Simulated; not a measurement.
# Mn: how the settings move a single-point run

How sensitive is a single-point run of Mn to its settings? A reference run comes first, then one run with altered input.

Program: an electronic-structure code. Level of theory: reference: DFT, LDA, PAW with the program's default frozen-core files, scalar-relativistic. These are calculated values, not measurements.

**1. The structure to begin with**

It takes space group P6_3/mmc (No. 194, hexagonal). The conventional cell has a = 2.484 Å, b = 2.484 Å, c = 4.026 Å, α = 90.00°, β = 90.00°, γ = 120.00°. Mn (site symmetry -6m2) has 12 Mn at 2.47 to 2.48 Å as nearest neighbours.

Coordinates:

```cif
data_structure
_symmetry_space_group_name_H-M 'P6_3/mmc'
_symmetry_Int_Tables_number 194
_cell_length_a 2.4836
_cell_length_b 2.4836
_cell_length_c 4.0262
_cell_angle_alpha 90.000
_cell_angle_beta 90.000
_cell_angle_gamma 120.000
_cell_volume 21.51
loop_
_atom_site_label
_atom_site_type_symbol
_atom_site_symmetry_multiplicity
_atom_site_Wyckoff_symbol
_atom_site_fract_x
_atom_site_fract_y
_atom_site_fract_z
_atom_site_occupancy
Mn1 Mn 2 c 0.66667 0.33333 0.75000 1
```

**2. Baseline**

Input file input.yaml:

```yaml
crystal:
  lattice:
    - [2.4836457705, 0.0, 0.0]
    - [-1.2418228852, 2.1509003313, 0.0]
    - [0.0, 0.0, 4.026195]
  atoms:
    - { symbol: Mn, position: [0.6666666667, 0.3333333333, 0.75], spin: 4.0, spin_axis: [1.0, 0.0, 0.0] }
    - { symbol: Mn, position: [0.3333333333, 0.6666666667, 0.25], spin: 4.0, spin_axis: [1.0, 0.0, 0.0] }
magnetization:
  noncollinear: true
  spin_spiral: { q: [0.25, 0.0, 0.0] }
kpoints:
  mp_grid: { grid: [12, 12, 7], shift: [0.5, 0.0, 0.0] }
scf:
  occupations: { method: fermi_dirac, width: 0.05 }
  lower_state_search: "off"
hamiltonian:
  xc: lda
  pseudopotentials: { kind: paw }
output:
  eigenvalues: false
```

Launch:

```console
> dft run input.yaml --threads 2 --pin off --max-ram 5120MiB --backend cpu --events-out ev --progress --plain --runs-dir out
```

Excerpt of the output:

```text
[...]
Basis set: ecut = 420 eV, 391 PW (Γ)
[...]
k-points: 168 of 1008
[...]
SCF iter   1: F=—  HF=-7680.746908 eV  |F-HF|=—  |Δ(HF+E_count)|=         —  Δρ=3.23e-1  dr2=1.14e0  dr2_m=5.30e0  ethr=3.10e-3  |M|=4.68e0 ∫|m|=4.90e0 μB  |m|>n=0.0e0 m-floor=0.0e0 τ_xc=4.8e-17  β_m=0.30  ⟨swp⟩=4.6  Hψ=27475  notcnv=0  defer=1
preconditioner: auto → none  [metal: Δε(μ)=0.005 eV  Ē_g=4.790 eV  σ=0.050 eV  W_gap=0.03  n_scr=2 (ndim 8)  ℏωp=30.0 eV  f_vac=0.000  D(μ)=2.98/eV (n_scr^D=36)]
SCF iter   2: F=—  HF=-7681.000223 eV  |F-HF|=—  |Δ(HF+E_count)|=   2.53e-1  Δρ=2.29e-1  dr2=1.75e-2  dr2_m=2.67e0  ethr=3.10e-3  |M|=4.59e0 ∫|m|=4.81e0 μB  |m|>n=0.0e0 m-floor=0.0e0 τ_xc=3.6e-17  β_m=0.30  ⟨swp⟩=3.6  Hψ=13802  notcnv=0  defer=113
[...]
SCF iter  30: F=-7682.584060 eV  HF=-7682.584060 eV  |F-HF|=4.13e-10  |Δ(HF+E_count)|=  3.91e-10  Δρ=1.14e-6  dr2=4.50e-10  dr2_m=4.03e-11  ethr=1.72e-12  |M|=3.11e-6 ∫|m|=3.03e-5 μB  |m|>n=0.0e0 m-floor=0.0e0 τ_xc=8.1e-28  β_m=0.69  ⟨swp⟩=1.9  Hψ=23223  notcn
SCF iter  31: F=-7682.584060 eV  HF=-7682.584060 eV  |F-HF|=1.48e-10  |Δ(HF+E_count)|=  1.36e-11  Δρ=6.96e-7  dr2=1.57e-10  dr2_m=1.31e-11  ethr=1.50e-12  |M|=1.47e-6 ∫|m|=2.25e-5 μB  |m|>n=0.0e0 m-floor=0.0e0 τ_xc=4.2e-28  ⟨swp⟩=1.6  Hψ=13940  notcnv=0
[...]
SCF converged after 31 iterations
Magnetization: |M| = 0.0000 μB,  M = (+0.0000, -0.0000, +0.0000) μB
[...]
Free energy (F): -7682.584060 eV
[...]
E sigma→0 (E₀):  -7682.573111 eV
[...]
Fermi energy:    19.779604 eV
[...]
```

Run time: 64 s. Hardware: 2 threads of Arm Neoverse V2, shared host; peak memory 0.51 GiB.

**3. Changed: starting moments, lock_directions true**

Input file input.yaml:

```yaml
crystal:
  lattice:
    - [2.4836457705, 0.0, 0.0]
    - [-1.2418228852, 2.1509003313, 0.0]
    - [0.0, 0.0, 4.026195]
  atoms:
    - { symbol: Mn, position: [0.6666666667, 0.3333333333, 0.75], spin: 4.0, spin_axis: [0.25881905, 0.0, 0.96592583] }
    - { symbol: Mn, position: [0.3333333333, 0.6666666667, 0.25], spin: 4.0, spin_axis: [0.25881905, 0.0, 0.96592583] }
magnetization:
  noncollinear: true
  spin_spiral: { q: [0.25, 0.0, 0.0] }
  spin_locking: { lock_directions: true }
kpoints:
  mp_grid: { grid: [12, 12, 7], shift: [0.5, 0.0, 0.0] }
scf:
  occupations: { method: fermi_dirac, width: 0.05 }
  lower_state_search: "off"
hamiltonian:
  xc: lda
  pseudopotentials: { kind: paw }
output:
  eigenvalues: false
```

Launch:

```console
> dft run input.yaml --threads 2 --pin off --max-ram 5120MiB --backend cpu --events-out ev --progress --plain --runs-dir out
```

Standard output:

```text
Warning: magnetization.spin_spiral: disabling space-group detection — beside a Hubbard shell, its report or a lock it is not worked out which of the operations that keep the spiral keep those too, and one that does not would average them into another order's, and files of the run's orbitals state none, so no spatial operation reduces the k-mesh or symmetrises the density; of a planar spiral with no Hubbard correction or report and no files of its own orbitals, on a mesh that holds points beside their negatives, k and −k, whose spinors are each other's conjugates with the components exchanged, are solved as one point, and the moment along z is held at nought; crystal.symmetry.detect: false solves the whole mesh
settings of this run that can trade accuracy for cost: output.eigenvalues: false. Do not mix this run's numbers with those of runs without the same settings; the input reference describes each key
Engine: dft
Pseudopotentials: kind: paw
Pseudopotential: Mn, paw, valence charge 15, recommended cutoff 420 eV (normal)
Functional definition: SPW92
  exchange = slater_x
  correlation = pw_c
Crystal: 2 atoms, lattice volume = 21.508 Å³
Basis set: ecut = 420 eV, 391 PW (Γ)
Bands: 38, of which v1, the nominal top of the filled ones, is band 30 counted from 1 (29 counted from 0)
Symmetry: 1 space group operations
k-points: 1008
Spin spiral: q = (0.25, 0, 0) of the reciprocal vectors; moments are told in the frame that turns with it, a site's in that at the site
Non-local potential: Mn, projectors of the file, l = 0: 3, l = 1: 2, l = 2: 3, l = 3: 1
PAW form: soft (Blöchl's): semilocal exchange-correlation on the pseudo side does not see the compensation charge
PAW frozen core: Mn, regenerated for the run's functional, and the local potential with it (the file was generated under x = pbe(κ = 0.804, μ = 0.2195149727645171), c = pbe(β = 0.06672455060314922))
PAW one-centre angular grid: Mn, 590 points (default); XC on 64 Gauss nodes
Initial density: superposition of atomic densities (chi_scale 0.1, normalization cell)
Starting moments: Σ|m| = 8 μB on 2 of 2 sites
Initial wavefunctions: pseudopotential atomic-orbital guess
Functional: x = slater, c = lda
SCF iter   1: F=-7680.605375 eV  HF=-7680.258252 eV  |F-HF|=3.47e-1  |Δ(HF+E_count)|=         —  Δρ=3.43e-1  dr2=1.07e0  dr2_m=5.95e0  ethr=3.10e-3  |M|=4.76e0 ∫|m|=4.79e0 μB  |m|>n=0.0e0 m-floor=0.0e0 τ_xc=1.8e-17  β_m=0.30  ⟨swp⟩=4.5  Hψ=164039  notcnv=0  defer=1
preconditioner: auto → none  [metal: Δε(μ)=0.002 eV  Ē_g=4.746 eV  σ=0.050 eV  W_gap=0.01  n_scr=2 (ndim 8)  ℏωp=30.0 eV  f_vac=0.000  D(μ)=4.05/eV (n_scr^D=66)]
SCF iter   2: F=-7681.295454 eV  HF=-7680.605566 eV  |F-HF|=6.90e-1  |Δ(HF+E_count)|=   3.47e-1  Δρ=2.48e-1  dr2=2.27e-2  dr2_m=3.27e0  ethr=3.10e-3  |M|=4.56e0 ∫|m|=4.58e0 μB  |m|>n=0.0e0 m-floor=0.0e0 τ_xc=1.3e-17  β_m=0.60  ⟨swp⟩=3.4  Hψ=79957  notcnv=0  defer=425
SCF iter   3: F=-7680.143351 eV  HF=-7682.430085 eV  |F-HF|=2.29e0  |Δ(HF+E_count)|=    1.82e0  Δρ=2.60e-1  dr2=2.95e0  dr2_m=3.38e0  ethr=7.56e-5  |M|=2.57e0 ∫|m|=2.62e0 μB  |m|>n=0.0e0 m-floor=0.0e0 τ_xc=5.9e-18  β_m=0.52  ⟨swp⟩=4.8  Hψ=139606  notcnv=0  defer=401
SCF iter   4: F=-7682.430127 eV  HF=-7682.370736 eV  |F-HF|=5.94e-2  |Δ(HF+E_count)|=   5.93e-2  Δρ=9.17e-2  dr2=5.92e-2  dr2_m=4.16e-1  ethr=7.56e-5  |M|=1.27e0 ∫|m|=1.33e0 μB  |m|>n=0.0e0 m-floor=0.0e0 τ_xc=1.5e-18  β_m=0.80  ⟨swp⟩=4.6  Hψ=138486  notcnv=0  defer=301
SCF iter   5: F=-7682.505667 eV  HF=-7682.652973 eV  |F-HF|=1.47e-1  |Δ(HF+E_count)|=   2.82e-1  Δρ=6.44e-2  dr2=2.14e-1  dr2_m=2.18e-1  ethr=7.56e-5  |M|=3.78e-1 ∫|m|=4.12e-1 μB  |m|>n=0.0e0 m-floor=0.0e0 τ_xc=2.3e-19  β_m=0.72  ⟨swp⟩=3.4  Hψ=102908  notcnv=0  defer=351
SCF iter   6: F=-7664.672340 eV  HF=-7684.029623 eV  |F-HF|=1.94e1  |Δ(HF+E_count)|=    1.38e0  Δρ=2.66e-1  dr2=2.06e1  dr2_m=2.52e0  ethr=7.56e-5  |M|=1.26e0 ∫|m|=1.28e0 μB  |m|>n=0.0e0 m-floor=0.0e0 τ_xc=1.4e-18  β_m=0.39  ⟨swp⟩=4.8  Hψ=122929  notcnv=0  defer=422  recentre
SCF iter   7: F=-7682.412437 eV  HF=-7682.616409 eV  |F-HF|=2.04e-1  |Δ(HF+E_count)|=    1.41e0  Δρ=3.66e-2  dr2=2.35e-1  dr2_m=7.40e-2  ethr=7.56e-5  |M|=2.13e-1 ∫|m|=2.25e-1 μB  |m|>n=0.0e0 m-floor=0.0e0 τ_xc=4.2e-20  β_m=0.43  ⟨swp⟩=4.0  Hψ=109904  notcnv=0  defer=500
SCF iter   8: F=-7682.553022 eV  HF=-7682.558381 eV  |F-HF|=5.36e-3  |Δ(HF+E_count)|=   5.80e-2  Δρ=3.38e-2  dr2=1.93e-2  dr2_m=6.83e-2  ethr=7.56e-5  |M|=4.61e-1 ∫|m|=4.70e-1 μB  |m|>n=0.0e0 m-floor=0.0e0 τ_xc=9.4e-20  β_m=0.67  ⟨swp⟩=3.3  Hψ=73982  notcnv=0  defer=571
SCF iter   9: F=-7682.583037 eV  HF=-7682.583817 eV  |F-HF|=7.81e-4  |Δ(HF+E_count)|=   2.54e-2  Δρ=4.55e-3  dr2=1.16e-3  dr2_m=1.28e-3  ethr=6.45e-5  |M|=4.63e-2 ∫|m|=5.01e-2 μB  |m|>n=0.0e0 m-floor=0.0e0 τ_xc=1.4e-21  β_m=0.68  ⟨swp⟩=3.2  Hψ=82351  notcnv=0  defer=571
SCF iter  10: F=-7682.718674 eV  HF=-7682.667794 eV  |F-HF|=5.09e-2  |Δ(HF+E_count)|=   8.40e-2  Δρ=7.55e-2  dr2=2.88e-3  dr2_m=3.08e-1  ethr=3.88e-6  |M|=4.45e-1 ∫|m|=4.49e-1 μB  |m|>n=0.0e0 m-floor=0.0e0 τ_xc=1.8e-19  β_m=0.68  ⟨swp⟩=2.3  Hψ=84962  notcnv=0  defer=618
SCF iter  11: F=-7682.582746 eV  HF=-7682.581808 eV  |F-HF|=9.38e-4  |Δ(HF+E_count)|=   8.60e-2  Δρ=1.02e-2  dr2=4.74e-5  dr2_m=5.57e-3  ethr=3.88e-6  |M|=1.16e-1 ∫|m|=1.18e-1 μB  |m|>n=0.0e0 m-floor=0.0e0 τ_xc=8.1e-21  β_m=0.69  ⟨swp⟩=2.8  Hψ=77692  notcnv=0  defer=612
SCF iter  12: F=-7682.583283 eV  HF=-7682.582685 eV  |F-HF|=5.98e-4  |Δ(HF+E_count)|=   8.77e-4  Δρ=7.96e-3  dr2=7.41e-6  dr2_m=3.45e-3  ethr=1.58e-7  |M|=9.03e-2 ∫|m|=9.17e-2 μB  |m|>n=0.0e0 m-floor=0.0e0 τ_xc=4.8e-21  β_m=0.69  ⟨swp⟩=2.3  Hψ=71291  notcnv=0  defer=589
SCF iter  13: F=-7682.583608 eV  HF=-7682.583251 eV  |F-HF|=3.57e-4  |Δ(HF+E_count)|=   5.66e-4  Δρ=6.10e-3  dr2=1.00e-6  dr2_m=2.04e-3  ethr=2.47e-8  |M|=6.91e-2 ∫|m|=7.02e-2 μB  |m|>n=0.0e0 m-floor=0.0e0 τ_xc=2.8e-21  β_m=0.61  ⟨swp⟩=2.8  Hψ=77855  notcnv=0  defer=589
SCF iter  14: F=-7682.583777 eV  HF=-7682.583599 eV  |F-HF|=1.78e-4  |Δ(HF+E_count)|=   3.48e-4  Δρ=4.63e-3  dr2=2.69e-5  dr2_m=1.16e-3  ethr=3.35e-9  |M|=5.21e-2 ∫|m|=5.29e-2 μB  |m|>n=0.0e0 m-floor=0.0e0 τ_xc=1.5e-21  β_m=0.80  ⟨swp⟩=3.2  Hψ=88869  notcnv=0  defer=589
SCF iter  15: F=-7682.583813 eV  HF=-7682.583813 eV  |F-HF|=3.55e-7  |Δ(HF+E_count)|=   2.14e-4  Δρ=3.45e-3  dr2=1.14e-4  dr2_m=6.28e-4  ethr=3.35e-9  |M|=3.83e-2 ∫|m|=3.90e-2 μB  |m|>n=0.0e0 m-floor=0.0e0 τ_xc=9.9e-22  β_m=0.56  ⟨swp⟩=3.0  Hψ=82214  notcnv=0  defer=589
SCF iter  16: F=-7682.583982 eV  HF=-7682.583922 eV  |F-HF|=5.98e-5  |Δ(HF+E_count)|=   1.09e-4  Δρ=2.53e-3  dr2=1.58e-6  dr2_m=3.50e-4  ethr=3.35e-9  |M|=2.85e-2 ∫|m|=2.89e-2 μB  |m|>n=0.0e0 m-floor=0.0e0 τ_xc=4.6e-22  β_m=0.78  ⟨swp⟩=3.0  Hψ=80525  notcnv=0  defer=589
SCF iter  17: F=-7682.584047 eV  HF=-7682.584040 eV  |F-HF|=7.71e-6  |Δ(HF+E_count)|=   1.18e-4  Δρ=9.87e-4  dr2=1.52e-6  dr2_m=5.25e-5  ethr=3.35e-9  |M|=1.10e-2 ∫|m|=1.12e-2 μB  |m|>n=0.0e0 m-floor=0.0e0 τ_xc=7.3e-23  β_m=0.80  ⟨swp⟩=3.1  Hψ=85311  notcnv=0  defer=579
SCF iter  18: F=-7682.584055 eV  HF=-7682.584057 eV  |F-HF|=1.13e-6  |Δ(HF+E_count)|=   1.71e-5  Δρ=4.14e-4  dr2=3.11e-6  dr2_m=1.06e-5  ethr=3.35e-9  |M|=4.72e-3 ∫|m|=4.85e-3 μB  |m|>n=0.0e0 m-floor=0.0e0 τ_xc=1.4e-23  β_m=0.56  ⟨swp⟩=2.3  Hψ=71660  notcnv=0  defer=561
SCF iter  19: F=-7682.584062 eV  HF=-7682.584061 eV  |F-HF|=7.20e-7  |Δ(HF+E_count)|=   4.50e-6  Δρ=2.79e-4  dr2=2.33e-8  dr2_m=4.16e-6  ethr=3.33e-10  |M|=1.26e-3 ∫|m|=1.32e-3 μB  |m|>n=0.0e0 m-floor=0.0e0 τ_xc=2.3e-24  β_m=0.35  ⟨swp⟩=2.1  Hψ=139171  notcnv=0
SCF iter  20: F=-7682.584062 eV  HF=-7682.584061 eV  |F-HF|=7.65e-7  |Δ(HF+E_count)|=   2.25e-8  Δρ=2.85e-4  dr2=1.30e-8  dr2_m=4.34e-6  ethr=7.75e-11  |M|=1.28e-3 ∫|m|=1.34e-3 μB  |m|>n=0.0e0 m-floor=0.0e0 τ_xc=2.4e-24  β_m=0.34  ⟨swp⟩=2.9  Hψ=86218  notcnv=0
SCF iter  21: F=-7682.584062 eV  HF=-7682.584061 eV  |F-HF|=8.30e-7  |Δ(HF+E_count)|=   1.25e-7  Δρ=2.98e-4  dr2=1.69e-8  dr2_m=4.74e-6  ethr=4.33e-11  |M|=1.31e-3 ∫|m|=1.39e-3 μB  |m|>n=0.0e0 m-floor=0.0e0 τ_xc=2.6e-24  β_m=0.35  ⟨swp⟩=3.0  Hψ=83668  notcnv=0
SCF iter  22: F=-7682.584061 eV  HF=-7682.584061 eV  |F-HF|=5.09e-7  |Δ(HF+E_count)|=   4.37e-7  Δρ=2.34e-4  dr2=1.26e-8  dr2_m=2.94e-6  ethr=4.33e-11  |M|=1.11e-3 ∫|m|=1.14e-3 μB  |m|>n=0.0e0 m-floor=0.0e0 τ_xc=1.6e-24  β_m=0.67  ⟨swp⟩=3.0  Hψ=86462  notcnv=0
SCF iter  23: F=-7682.584061 eV  HF=-7682.584060 eV  |F-HF|=2.85e-7  |Δ(HF+E_count)|=   3.02e-7  Δρ=1.76e-4  dr2=5.93e-9  dr2_m=1.65e-6  ethr=4.21e-11  |M|=8.05e-4 ∫|m|=8.17e-4 μB  |m|>n=0.0e0 m-floor=0.0e0 τ_xc=8.7e-25  β_m=0.84  ⟨swp⟩=3.4  Hψ=104373  notcnv=0
SCF iter  24: F=-7682.584060 eV  HF=-7682.584060 eV  |F-HF|=7.16e-8  |Δ(HF+E_count)|=   2.73e-7  Δρ=9.21e-5  dr2=9.54e-9  dr2_m=4.57e-7  ethr=1.98e-11  |M|=4.52e-4 ∫|m|=4.60e-4 μB  |m|>n=0.0e0 m-floor=0.0e0 τ_xc=2.6e-25  β_m=0.92  ⟨swp⟩=3.5  Hψ=104350  notcnv=0
SCF iter  25: F=-7682.584060 eV  HF=-7682.584060 eV  |F-HF|=2.50e-7  |Δ(HF+E_count)|=   7.60e-8  Δρ=3.22e-5  dr2=2.68e-7  dr2_m=4.30e-8  ethr=1.98e-11  |M|=1.05e-4 ∫|m|=1.80e-4 μB  |m|>n=0.0e0 m-floor=0.0e0 τ_xc=5.3e-26  β_m=0.64  ⟨swp⟩=3.5  Hψ=104902  notcnv=0
SCF iter  26: F=-7682.584060 eV  HF=-7682.584060 eV  |F-HF|=2.17e-7  |Δ(HF+E_count)|=   1.04e-8  Δρ=2.78e-5  dr2=2.29e-7  dr2_m=9.45e-9  ethr=1.98e-11  |M|=6.83e-5 ∫|m|=8.65e-5 μB  |m|>n=0.0e0 m-floor=0.0e0 τ_xc=1.2e-26  β_m=0.45  ⟨swp⟩=2.5  Hψ=74692  notcnv=0  defer=580
iter 27 did not close the SCF: its close was put off for a magnetic moment that had not settled (scf_convergence_deferred on its scf_iter line)
SCF iter  27: F=-7682.584060 eV  HF=-7682.584060 eV  |F-HF|=1.29e-10  |Δ(HF+E_count)|=   7.95e-9  Δρ=7.09e-6  dr2=8.87e-10  dr2_m=3.53e-9  ethr=1.98e-11  |M|=3.76e-5 ∫|m|=5.42e-5 μB  |m|>n=0.0e0 m-floor=0.0e0 τ_xc=4.5e-27  β_m=0.38  ⟨swp⟩=1.8  Hψ=100827  notcnv=0
iter 28 did not close the SCF: its close was put off for a magnetic moment that had not settled (scf_convergence_deferred on its scf_iter line)
SCF iter  28: F=-7682.584060 eV  HF=-7682.584060 eV  |F-HF|=1.72e-9  |Δ(HF+E_count)|=  4.10e-10  Δρ=3.46e-6  dr2=1.98e-9  dr2_m=6.97e-10  ethr=2.96e-12  |M|=2.38e-5 ∫|m|=2.65e-5 μB  |m|>n=0.0e0 m-floor=0.0e0 τ_xc=1.0e-27  β_m=0.36  ⟨swp⟩=1.8  Hψ=99401  notcnv=0
iter 29 did not close the SCF: its close was put off for a magnetic moment that had not settled (scf_convergence_deferred on its scf_iter line)
SCF iter  29: F=-7682.584060 eV  HF=-7682.584060 eV  |F-HF|=2.00e-11  |Δ(HF+E_count)|=  6.09e-11  Δρ=1.04e-6  dr2=3.76e-11  dr2_m=5.84e-11  ethr=2.96e-12  |M|=8.48e-6 ∫|m|=9.01e-6 μB  |m|>n=0.0e0 m-floor=0.0e0 τ_xc=1.1e-28  β_m=0.43  ⟨swp⟩=1.7  Hψ=85709  notcnv=0
SCF iter  30: F=-7682.584060 eV  HF=-7682.584060 eV  |F-HF|=9.09e-13  |Δ(HF+E_count)|=  5.46e-12  Δρ=1.73e-7  dr2=1.24e-12  dr2_m=2.52e-12  ethr=1.00e-12  |M|=1.16e-6 ∫|m|=1.78e-6 μB  |m|>n=0.0e0 m-floor=0.0e0 τ_xc=3.3e-30  ⟨swp⟩=1.7  Hψ=83339  notcnv=0
WARN: the starting moments were not kept: the SCF closed with an absolute magnetisation of 1.7e-6 μB, where they sum to 8 μB in size (2 sites). That is at most 0.1 of that sum. Measured as dr2_m measures the in/out step, that magnetisation stands 2.2e-12 eV from none, at or under the dr2_threshold of 1.0e-7 eV: it is no larger than a step whose dr2_m would equal this threshold. The system may hold no moment; this SCF shows only that its start led to no more than that. To try another start: raise the starting moments (crystal.atoms[].spin, magnetization.per_species, magnetization.initial_magnetization, or on a non-collinear deck that types none of these the spinor_matrix: blocks that start its atoms; where the total moment is fixed, keep their sum and leave initial_magnetization as it is; typed ones take the place of any that the run laid by itself, positive ones on a crystal's lanthanoids without a Hubbard term where scf.initial_density.shell_occupations: [] is typed) or, if the notice of its spin-set hold's release reads "site moments contracting" or "site moments show no strong build", lengthen the hold (scf.mixing.spin_hold: { on: { confirm: 4 } }). Each may lead to a state that holds a moment.
SCF 1 converged in 30 iterations: F = -7682.584060 eV  dr2 = 1.24e-12
SCF converged after 30 iterations
Stability not checked: this state was not tested for a lower state beside it, because a magnetisation constraint still acts at the end of the SCF (magnetization_constraint; see scf.lower_state_search)
Magnetization: |M| = 0.0000 μB,  M = (-0.0000, +0.0000, +0.0000) μB
Absolute magnetization: 0.0000 μB (∫|m|, with the PAW one-centre terms)
  site 0: m = (+0.0000, +0.0000, +0.0000) μB, |m| = 0.0000 μB  (R = 1.02 Å)
  site 1: m = (-0.0000, -0.0000, +0.0000) μB, |m| = 0.0000 μB  (R = 1.02 Å)
--- Magnetisation constraints (ε_frz = 1.0e-4 eV) ---
  site  kind           target                            achieved (μB)             |Δ|max (μB)  g (eV/μB)                    λ_eff  esc  ok   flags
  0     per_site_axis  ê (+0.259, +0.000, +0.966) ≥0.00  (+0.000, +0.000, +0.000)  2.59e-7      (-2.6e-7, +5.2e-7, +7.0e-8)  1.000  0    yes
  1     per_site_axis  ê (+0.259, +0.000, +0.966) ≥0.00  (-0.000, -0.000, +0.000)  3.91e-7      (-7.8e-7, -5.0e-7, +2.1e-7)  1.000  0    yes
Free energy (F): -7682.584060 eV
Harris-Foulkes:  -7682.584060 eV  (|F-HF|=9.09e-13)
Internal energy: -7682.562162 eV  (E = F + TS)
E sigma→0 (E₀):  -7682.573111 eV
Entropy (-TS):   -0.021898 eV (-10.949 meV/atom)
Fermi energy:    19.779602 eV
--- Per-component energies (eV) ---
  E_band       = -319.684131
  E_kinetic    = 617.897863
  E_local      = -3134.383483  (includes V_loc(G=0)·N_el)
  E_nonlocal   = 481.376061
  E_hartree    = 1299.041957
  E_xc         = -230.638518
  E_vxc        = -296.890781  (∫ρ·V_xc dr)
  E_paw        = -2477.327482  (= ΣΔE_a)
  E_vpaw       = -585.767628  (= ΣTr[D̂ρ^β])
  E_aug_tail   = -0.000018  (compensation charges beyond the density's cutoff)
  E_constr_dc  = 0.000000  (∫m·b dr)
  E_ewald      = -4239.296449
  E_core_change = 0.767906  (= ΣΔE_core)
  E_smearing   = -0.021898  (= −TS)
  E_closure    = 0.000000  (closes the sum)
  E_penalty    = 0.000000  (constraint; not in F)
  Σ components = -7682.584060   (vs F -7682.584060, Δ=0.00e0)
settings of this run that can trade accuracy for cost: output.eigenvalues: false. Do not mix this run's numbers with those of runs without the same settings; the input reference describes each key
```

Run time: 6.7 min. Hardware: 2 threads of Arm Neoverse V2, shared host; peak memory 1.6 GiB.

With the changed spin start the energy stays within 0.5 meV/atom: no moment survives, so both runs end on the same non-magnetic state.

**4. All runs together**

```
                                      run     ending  energy change  gap (eV)  cycles     time
                                reference  converged              0      0.00      31     64 s
1: starting moments, lock_directions true  converged   0.0 meV/atom      0.00      30  6.7 min
```

Residual by cycle in the longest SCF loop of each run; runs are numbered as in the table. The quantity is the density residual dr2, in eV.

```
cycle  reference    run 1
    1       1.14     1.07
    4    0.00902   0.0592
    6     0.0241     20.6
    9    0.00842  0.00116
   12     4.1e-4   7.4e-6
   15     0.0105   1.1e-4
   17    0.00122   1.5e-6
   20     3.0e-5   1.3e-8
   23     3.2e-6   5.9e-9
   26     2.5e-8   2.3e-7
   28     4.1e-9   2.0e-9
   31    1.6e-10        -
```

**Reading.** With the changed spin start the energy stays within 0.5 meV/atom: no moment survives, so both runs end on the same non-magnetic state.
